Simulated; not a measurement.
# C₃H₉InOS: a spread of methods and bases, part 2 of 2

Gaussian basis; the settings change from run to run. Earlier steps stand in the parts before.

## (9) RPA/def2-TZVPP

Options: relativity set to none.

in.yaml reads:

```yaml
crystal:
  periodic: [false, false, false]
  atoms:
    - {symbol: C, position_ang: [-1.160081, -0.964060, -0.786895]}
    - {symbol: C, position_ang: [0.077666, -0.692607, 0.053067]}
    - {symbol: C, position_ang: [1.358863, -0.793802, -0.763079]}
    - {symbol: In, position_ang: [-0.060197, 1.230216, 1.055161]}
    - {symbol: O, position_ang: [1.359132, 2.018219, 2.208546]}
    - {symbol: S, position_ang: [-1.882936, 2.766135, 0.951485]}
    - {symbol: H, position_ang: [-2.078649, -0.942654, -0.195203]}
    - {symbol: H, position_ang: [-1.270511, -0.234110, -1.594369]}
    - {symbol: H, position_ang: [-1.096099, -1.953348, -1.256837]}
    - {symbol: H, position_ang: [0.121648, -1.418507, 0.872011]}
    - {symbol: H, position_ang: [2.255496, -0.636606, -0.158410]}
    - {symbol: H, position_ang: [1.442514, -1.787872, -1.219704]}
    - {symbol: H, position_ang: [1.379982, -0.067100, -1.580544]}
    - {symbol: H, position_ang: [2.131098, 1.456114, 2.303452]}
    - {symbol: H, position_ang: [-2.599728, 1.969082, 0.140717]}
basis:
  gaussian: {orbitals: def2-TZVPP}
hamiltonian: {xc: {name: HF}, pseudopotentials: {relativity: none}}
correlation: {method: rpa}
```

Launch:

```console
$ dft run in.yaml --threads 2 --pin off --events-out ev --progress --plain --max-ram 32768MiB --backend cuda --devices 0, --max-vram 18GiB
```

The program printed:

```text
Functional definition: HF
  name "HF"
  cite "Fock, Z. Phys. 61, 126 (1930) doi:10.1007/BF01340294"
  parent pbe
  exchange = exact_x
  correlation = 0
2177 factors; integrals over basis functions are off by at most 9.4e-4 eV
mean field evaluation 1: about -21234.0307 eV, gradient 5.4e1 eV
mean field evaluation 2: about -21234.1841 eV, gradient 5.4e1 eV
mean field evaluation 4: about -21240.6151 eV, gradient 5.6e0 eV
mean field evaluation 8: about -21240.7279 eV, gradient 4.9e-1 eV
mean field -21240.72889997 eV, -780.5823895909 hartree, gradient 1.9e-6 eV, S^2 0.000000; 0 other end points of the search recorded, 0 dependent functions left out
13 core orbitals not correlated: weight in the atoms' cores, before any rotation towards them, 1.000 or more for the frozen orbitals, at most 0.000 for the correlated occupied ones
reference -21240.72889997 eV, -780.5823895909 hartree; 23, 23 occupied and 306, 306 virtual orbitals, 2177 factors
Total energy: -21279.91231321 eV, -782.0223534677 hartree
```

Wall time 26 s (1 × H100 (card shared with other runs) with 2 threads, shared host); peak host memory 1.6 GiB.

## (10) CCSD(T)/def2-mTZVPP

Options: multiplicity 3, coordinates scaled by 1.05, density fitting with def2-universal-jkfit, a point charge of 1.00 e beside it, high accuracy, the search for lower states set to full.

in.yaml reads:

```yaml
crystal:
  periodic: [false, false, false]
  atoms:
    - {symbol: C, position_ang: [-1.218085, -1.012263, -0.826240]}
    - {symbol: C, position_ang: [0.081550, -0.727237, 0.055721]}
    - {symbol: C, position_ang: [1.426806, -0.833492, -0.801233]}
    - {symbol: In, position_ang: [-0.063206, 1.291726, 1.107919]}
    - {symbol: O, position_ang: [1.427089, 2.119130, 2.318974]}
    - {symbol: S, position_ang: [-1.977083, 2.904442, 0.999059]}
    - {symbol: H, position_ang: [-2.182581, -0.989787, -0.204963]}
    - {symbol: H, position_ang: [-1.334037, -0.245816, -1.674087]}
    - {symbol: H, position_ang: [-1.150903, -2.051015, -1.319678]}
    - {symbol: H, position_ang: [0.127730, -1.489432, 0.915612]}
    - {symbol: H, position_ang: [2.368271, -0.668436, -0.166330]}
    - {symbol: H, position_ang: [1.514640, -1.877266, -1.280689]}
    - {symbol: H, position_ang: [1.448981, -0.070455, -1.659571]}
    - {symbol: H, position_ang: [2.237653, 1.528920, 2.418625]}
    - {symbol: H, position_ang: [-2.729714, 2.067536, 0.147753]}
basis:
  gaussian: {orbitals: def2-mTZVPP, fitting: {mean_field: def2-universal-jkfit}, point_charges: [{charge: 1.00, position_ang: [5.104, -0.790, 0.674]}]}
magnetization: {spin_polarized: true, initial_magnetization: 2}
hamiltonian: {xc: {name: HF}}
correlation: {method: ccsd_t}
accuracy: high
scf: {lower_state_search: full}
```

Launched as before.

The program printed, shortened:

```text
Functional definition: HF
  name "HF"
  cite "Fock, Z. Phys. 61, 126 (1930) doi:10.1007/BF01340294"
  parent pbe
[...]
810 factors; integrals over basis functions are off by at most 8.8e-1 eV
[...]
mean field -21235.48046659 eV, -780.3895132214 hartree, gradient 1.6e-8 eV, S^2 2.058008; 23 other end points of the search recorded, 0 dependent functions left out
determinant -21235.48046659 eV, -780.3895132214 hartree, with singles and doubles -21262.64355891 eV, -781.3877384524 hartree
determinant -21235.45931733 eV, -780.3887360006 hartree, with singles and doubles -21262.62756849 eV, -781.3871508152 hartree
determinant -21235.43480816 eV, -780.3878353054 hartree, with singles and doubles -21262.68489314 eV, -781.3892574573 hartree
determinant -21235.17102153 eV, -780.3781413255 hartree, with singles and doubles -21262.20633669 eV, -781.3716708323 hartree
[...]
determinant -21235.17102153 eV, -780.3781413255 hartree, with singles and doubles -21262.21300932 eV, -781.3719160470 hartree
determinant -21235.15761498 eV, -780.3776486437 hartree, with singles and doubles -21262.56836274 eV, -781.3849750442 hartree
determinant -21235.02158697 eV, -780.3726497065 hartree, with singles and doubles -21262.55898703 eV, -781.3846304932 hartree
13 core orbitals not correlated: weight in the atoms' cores, before any rotation towards them, 1.000 or more for the frozen orbitals, at most 0.000 for the correlated occupied ones
reference -21235.43480816 eV, -780.3878353054 hartree; 24, 22 occupied and 152, 154 virtual orbitals, 810 factors
second order -25.45269672 eV of doubles, -0.00000000 eV of singles
cycle   1  -27.25209214 eV  change    3.8e-6 eV  update   5.1e-6
[...]
cycle  33  -27.25212703 eV  change   4.6e-10 eV  update   1.7e-9
perturbative correction -1.05235031 eV, -0.0386731607 hartree
Total energy: -21263.73928551 eV, -781.4280056623 hartree
```

Wall time 2 min (1 × H100 (card shared with other runs) with 2 threads, shared host); peak host memory 2.8 GiB.

⟨S²⟩ 2.044, T1 0.018.

## (11) All runs side by side

| level | charge | multiplicity | geometry | functions | energy (eV) | time |
| --- | --- | --- | --- | --- | --- | --- |
| r2SCAN0/def2-TZVPP | 0 | 1 | shaken | 342 | -21311.392 | 4.4 s |
| wB97/ANO-RCC-VTZP | 1 | 2 | scaled | 348 | -176197.455 | 3.9 min |
| wPBEh/def2-mTZVPP | 0 | 1 | shaken | 189 | -21308.071 | 13 s |
| B97/def2-TZVP | 0 | 1 | relaxed | 265 | -21315.515 | 23 s |
| rPW86-PBE/def2-SVP | 0 | 1 | relaxed | 145 | -21363.287 | 17 s |
| r2SCAN50/def2-mTZVP | 0 | 1 | shaken | 166 | -21297.619 | 10 s |
| LC-wPBE/def2-TZVP | 0 | 1 | shaken, point charge | 265 | -21304.806 | 13 s |
| RPA/def2-TZVPP | 0 | 1 | relaxed | 342 | -21279.912 | 26 s |
| CCSD(T)/def2-mTZVPP | 0 | 3 | scaled, point charge | 189 | -21263.739 | 2 min |

## (12) Results

The summary covers parts 1 to 2.

```
                                         quantity                       value
                                             runs                           9
                                         quickest   r2SCAN0/def2-TZVPP, 4.4 s
                                          slowest  wB97/ANO-RCC-VTZP, 3.9 min
spread of total energies, same state and geometry                     83.4 eV
```

**Reading.** wB97/ANO-RCC-VTZP took 52 times as long as r2SCAN0/def2-TZVPP. The jobs differ in tasks and options as well as level. The totals spread over 83 eV; they can't be compared across methods or bases. Some of these runs are scalar-relativistic and others not, which shifts the totals of all-electron atoms past neon by eV; core potentials, where a basis has them, take the core out of the total altogether. At the PBE0-D4/def2-TZVP geometry and in the same state, runs without warnings or point charges leave forces up to 0.29 eV/Å (B97/def2-TZVP), against 4.3 eV/Å where the atoms were moved.

Hardware for the timed runs behind this: 2 threads (processor not recorded), plus one NVIDIA H100 GPU for 4 of the runs. Some GPUs were shared with other jobs. The program was a development build.
